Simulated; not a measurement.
# AsH2Se (quartet): correlated methods under varied settings at distance As1–Se2 = 2.443 Å, part 2 of 2

Gaussian basis; the settings change from run to run. The steps go on from the part before.

### 8 BCCD(T) on UHF/cc-pVDZ

in.yaml

```yaml
crystal:
  periodic: [false, false, false]
  atoms:
    - {symbol: As, position_ang: [0.000118, -0.331159, 0.204366]}
    - {symbol: Se, position_ang: [0.000095, -0.302551, -2.238466]}
    - {symbol: H, position_ang: [0.000051, 1.182934, 0.294420]}
    - {symbol: H, position_ang: [-0.000263, -0.549224, 1.739680]}
basis:
  gaussian: {orbitals: cc-pVDZ}
magnetization: {spin_polarized: true, initial_magnetization: 3}
correlation: {method: bccd_t, electrons: outside_noble_gas}
accuracy: high
scf: {lower_state_search: off}
```

Command:

```console
> dft run in.yaml --threads 1 --pin off --events-out ev --progress --plain --max-ram 2393MiB
```

Standard output:

```text
Functional definition: HF
  name "HF"
  cite "Fock, Z. Phys. 61, 126 (1930) doi:10.1007/BF01340294"
  parent pbe
  exchange = exact_x
  correlation = 0
these checks for a lower state are left out or cut short: stability, starts, cluster_reference, orbital_swaps, neighbouring_geometries, increment
1292 factors; integrals over basis functions are off by at most 4.6e-9 eV
mean field evaluation 1: about -126125.6410 eV, gradient 7.5e0 eV
mean field evaluation 2: about -126125.6539 eV, gradient 7.5e0 eV
mean field evaluation 4: about -126126.6465 eV, gradient 1.5e0 eV
mean field evaluation 8: about -126126.7346 eV, gradient 1.5e-1 eV
mean field evaluation 16: about -126126.7355 eV, gradient 2.6e-8 eV
mean field -126126.73545244 eV, -4635.0720361055 hartree, gradient 2.6e-8 eV, S^2 3.791602; 0 other end points of the search recorded, 0 dependent functions left out
28 core orbitals not correlated: weight in the atoms' cores, before any rotation towards them, 1.000 or more for the frozen orbitals, at most 0.000 for the correlated occupied ones
reference -126126.73545244 eV, -4635.0720361055 hartree; 8, 5 occupied and 28, 31 virtual orbitals, 1292 factors
second order -5.10971204 eV of doubles, -0.00000000 eV of singles
cycle   1  -5.82971717 eV  change   -7.2e-1 eV  update   7.6e-2
cycle   2  -6.08826810 eV  change   -2.6e-1 eV  update   3.2e-2
cycle   3  -6.11991757 eV  change   -3.2e-2 eV  update   1.9e-2
cycle   4  -6.11048738 eV  change    9.4e-3 eV  update   1.1e-2
cycle   5  -6.10673416 eV  change    3.8e-3 eV  update   5.9e-3
cycle   6  -6.10543868 eV  change    1.3e-3 eV  update   2.5e-3
cycle   7  -6.10530218 eV  change    1.4e-4 eV  update   9.5e-4
cycle   8  -6.10563909 eV  change   -3.4e-4 eV  update   3.5e-4
cycle   9  -6.10547330 eV  change    1.7e-4 eV  update   1.7e-4
cycle  10  -6.10540727 eV  change    6.6e-5 eV  update   7.0e-5
cycle  11  -6.10541530 eV  change   -8.0e-6 eV  update   2.8e-5
cycle  12  -6.10541143 eV  change    3.9e-6 eV  update   9.9e-6
cycle  13  -6.10541094 eV  change    4.9e-7 eV  update   4.6e-6
cycle  14  -6.10540907 eV  change    1.9e-6 eV  update   2.1e-6
cycle  15  -6.10540876 eV  change    3.0e-7 eV  update   9.4e-7
cycle  16  -6.10540891 eV  change   -1.4e-7 eV  update   4.0e-7
cycle  17  -6.10540916 eV  change   -2.5e-7 eV  update   1.9e-7
cycle  18  -6.10540916 eV  change    3.7e-9 eV  update   7.7e-8
cycle  19  -6.10540908 eV  change    7.2e-8 eV  update   4.6e-8
cycle  20  -6.10540907 eV  change    1.3e-8 eV  update   3.1e-8
cycle  21  -6.10540898 eV  change    9.4e-8 eV  update   7.2e-8
cycle  22  -6.10540897 eV  change    3.1e-9 eV  update   2.9e-8
cycle  23  -6.10540897 eV  change   7.2e-10 eV  update   2.0e-8
cycle  24  -6.10540898 eV  change   -4.4e-9 eV  update   1.7e-8
cycle  25  -6.10540898 eV  change   -2.2e-9 eV  update   1.5e-8
cycle  26  -6.10540898 eV  change    1.1e-9 eV  update   1.2e-8
cycle  27  -6.10540898 eV  change   2.0e-11 eV  update   6.8e-9
cycle  28  -6.10540898 eV  change    1.0e-9 eV  update   4.0e-9
cycle  29  -6.10540898 eV  change  -1.3e-10 eV  update   2.3e-9
cycle  30  -6.10540898 eV  change   4.4e-10 eV  update   1.0e-9
perturbative correction -0.18170119 eV, -0.0066773955 hartree
Total energy: -126133.02256261 eV, -4635.3030831425 hartree
Checks for a lower state left out: stability, starts, cluster_reference, orbital_swaps, neighbouring_geometries, increment
```

Wall time 7 s (1 thread of Arm Neoverse V2, shared host).

From the report: ⟨S²⟩ of the determinant 3.792 (pure quartet: 3.75); correlation -6.2871 eV; largest double amplitude 0.06.

### 9 CCSD on ROHF/def2-SVP

in.yaml

```yaml
crystal:
  periodic: [false, false, false]
  atoms:
    - {symbol: As, position_ang: [0.000118, -0.331159, 0.204366]}
    - {symbol: Se, position_ang: [0.000095, -0.302551, -2.238466]}
    - {symbol: H, position_ang: [0.000051, 1.182934, 0.294420]}
    - {symbol: H, position_ang: [-0.000263, -0.549224, 1.739680]}
basis:
  gaussian: {orbitals: def2-SVP}
magnetization: {spin_polarized: false, initial_magnetization: 3}
hamiltonian: {pseudopotentials: {relativity: none}}
correlation: {method: ccsd, electrons: outside_noble_gas}
scf: {omitted_lower_state_checks: [cluster_reference]}
output: {forces: true}
```

Launched as before.

Standard output:

```text
Functional definition: HF
  name "HF"
  cite "Fock, Z. Phys. 61, 126 (1930) doi:10.1007/BF01340294"
  parent pbe
  exchange = exact_x
  correlation = 0
these checks for a lower state are left out or cut short: cluster_reference
725 factors; integrals over basis functions are off by at most 1.2e-3 eV
mean field evaluation 1: about -126111.5128 eV, gradient 8.5e0 eV
mean field evaluation 2: about -126111.5170 eV, gradient 8.5e0 eV
mean field evaluation 4: about -126112.3632 eV, gradient 2.4e0 eV
mean field evaluation 8: about -126112.4087 eV, gradient 1.3e-1 eV
mean field evaluation 16: about -126112.2659 eV, gradient 1.8e0 eV
mean field evaluation 32: about -126112.2078 eV, gradient 7.9e-1 eV
mean field -126112.40937557 eV, -4634.5455624908 hartree, gradient 4.2e-6 eV, S^2 3.750000; 5 other end points of the search recorded, 0 dependent functions left out
28 core orbitals not correlated: weight in the atoms' cores, before any rotation towards them, 1.000 or more for the frozen orbitals, at most 0.000 for the correlated occupied ones
reference -126112.40937557 eV, -4634.5455624908 hartree; 8, 5 occupied and 38, 41 virtual orbitals, 725 factors
second order -5.42937227 eV of doubles, -0.16689185 eV of singles
cycle   1  -6.25077287 eV  change   -6.5e-1 eV  update   7.4e-2
cycle   2  -6.49097978 eV  change   -2.4e-1 eV  update   2.9e-2
cycle   3  -6.53090199 eV  change   -4.0e-2 eV  update   1.8e-2
cycle   4  -6.53097462 eV  change   -7.3e-5 eV  update   1.1e-2
cycle   5  -6.53208768 eV  change   -1.1e-3 eV  update   4.7e-3
cycle   6  -6.53240970 eV  change   -3.2e-4 eV  update   1.5e-3
cycle   7  -6.53266556 eV  change   -2.6e-4 eV  update   5.7e-4
cycle   8  -6.53277532 eV  change   -1.1e-4 eV  update   2.2e-4
cycle   9  -6.53268548 eV  change    9.0e-5 eV  update   8.3e-5
cycle  10  -6.53270243 eV  change   -1.7e-5 eV  update   3.1e-5
cycle  11  -6.53270334 eV  change   -9.2e-7 eV  update   1.3e-5
cycle  12  -6.53269918 eV  change    4.2e-6 eV  update   4.4e-6
cycle  13  -6.53269641 eV  change    2.8e-6 eV  update   2.0e-6
cycle  14  -6.53269559 eV  change    8.1e-7 eV  update   7.5e-7
cycle  15  -6.53269582 eV  change   -2.3e-7 eV  update   3.8e-7
cycle  16  -6.53269593 eV  change   -1.1e-7 eV  update   1.7e-7
cycle  17  -6.53269596 eV  change   -2.9e-8 eV  update   8.4e-8
the calculation of the forces begins
Total energy: -126118.94207152 eV, -4634.7856346392 hartree
Atom 0 at     0.000118    -0.331159     0.204366 Å, force    -0.000577    -0.129093     1.383231 eV/Å
Atom 1 at     0.000095    -0.302551    -2.238466 Å, force     0.000239     0.103323    -1.738496 eV/Å
Atom 2 at     0.000051     1.182934     0.294420 Å, force     0.000030    -0.009516    -0.041496 eV/Å
Atom 3 at    -0.000263    -0.549224     1.739680 Å, force     0.000308     0.035286     0.396761 eV/Å
Dipole moment:     0.000001     0.038373     0.149948 e Å
Checks for a lower state left out: cluster_reference
```

Wall time 11 s (1 thread of Arm Neoverse V2, shared host).

From the report: correlation -6.5327 eV; T1 0.031; largest double amplitude 0.06.

### 10 CASSCF(13,8)/cc-pVDZ

in.yaml

```yaml
crystal:
  periodic: [false, false, false]
  atoms:
    - {symbol: As, position_ang: [0.000118, -0.331159, 0.204366]}
    - {symbol: Se, position_ang: [0.000095, -0.302551, -2.238466]}
    - {symbol: H, position_ang: [0.000051, 1.182934, 0.294420]}
    - {symbol: H, position_ang: [-0.000263, -0.549224, 1.739680]}
basis:
  gaussian: {orbitals: cc-pVDZ}
magnetization: {spin_polarized: false, initial_magnetization: 3}
correlation: {active_space: {window: {electrons: 13, orbitals: 8}}}
output: {forces: true}
```

The command is unchanged.

Standard output:

```text
Functional definition: HF
  name "HF"
  cite "Fock, Z. Phys. 61, 126 (1930) doi:10.1007/BF01340294"
  parent pbe
  exchange = exact_x
  correlation = 0
741 factors; integrals over basis functions are off by at most 1.2e-3 eV
mean field evaluation 1: about -126125.5266 eV, gradient 8.3e0 eV
mean field evaluation 2: about -126125.5287 eV, gradient 8.3e0 eV
mean field evaluation 4: about -126126.3875 eV, gradient 2.1e0 eV
mean field evaluation 8: about -126126.4321 eV, gradient 5.6e-3 eV
mean field evaluation 16: about -126126.4057 eV, gradient 6.8e-1 eV
mean field evaluation 32: about -126126.4032 eV, gradient 2.1e0 eV
mean field -126126.43213925 eV, -4635.0608895512 hartree, gradient 7.3e-6 eV, S^2 3.750000; 5 other end points of the search recorded, 0 dependent functions left out
reference -126126.43213925 eV, -4635.0608895512 hartree; 36, 33 occupied and 28, 31 virtual orbitals, 741 factors
state -126126.53647756 eV, -4635.0647239134 hartree
the calculation of the forces begins
Total energy: -126126.53647756 eV, -4635.0647239134 hartree
Atom 0 at     0.000118    -0.331159     0.204366 Å, force    -0.000754     0.175739     2.219022 eV/Å
Atom 1 at     0.000095    -0.302551    -2.238466 Å, force     0.000253     0.064292    -2.144730 eV/Å
Atom 2 at     0.000051     1.182934     0.294420 Å, force     0.000070    -0.225923    -0.088851 eV/Å
Atom 3 at    -0.000263    -0.549224     1.739680 Å, force     0.000431    -0.014108     0.014559 eV/Å
Dipole moment:     0.000006     0.027350     0.226537 e Å
```

Wall time 11 s (1 thread of Arm Neoverse V2, shared host).

From the report: 56 determinants; active occupations 2.00, 2.00, 2.00, 1.99, 1.99, 1.01, 1.01, 1.00.

### 11 The runs in one table

Where basis and cores are those of an earlier UCCSDT(Q)/cc-pVDZ run (-126133.0671 eV), and the state is the same kind, the miss against it is given.

```tsv
level	correlated	functions	energy (eV)	from UCCSDT(Q) (meV)	time
CCSD(T) on ROHF/cc-pVDZ	outside noble gas	64	-126133.0129	54.1	2 s
BCCD(T) on UHF/6-31G	outside noble gas	62	-126111.6338		13 s
BCCD(T) on ROHF/def2-mTZVP (relativity set)	outside noble gas	78	-127262.1665		17 s
BCCD(T) on UHF/cc-pVDZ	outside noble gas	64	-126133.0226	44.5	21 s
CASSCF(5,4)/cc-pVDZ		64	-126126.4321	6634.9	6 s
CISD/6-31G*	outside noble gas	74	-126117.3290		18 s
BCCD(T) on UHF/cc-pVDZ	outside noble gas	64	-126133.0226	44.5	7 s
CCSD on ROHF/def2-SVP	outside noble gas	74	-126118.9421		11 s
CASSCF(13,8)/cc-pVDZ		64	-126126.5365	6530.6	11 s
```

### 12 What came out

What follows sums up all 2 parts.

| quantity | value |
| --- | --- |
| runs | 9 |
| quickest | CCSD(T) on ROHF/cc-pVDZ, 2 s |
| slowest | BCCD(T) on UHF/cc-pVDZ, 21 s |

Total energies in different bases, with other cores or another treatment of relativity can't be set against each other. BCCD(T) on UHF/cc-pVDZ took 10 times as long as CCSD(T) on ROHF/cc-pVDZ; the jobs differ in more than the method. Among the correlated runs with a miss given, it spans +44 to +54 meV. Hartree-Fock, CASSCF and CASCI lack dynamic correlation by design.
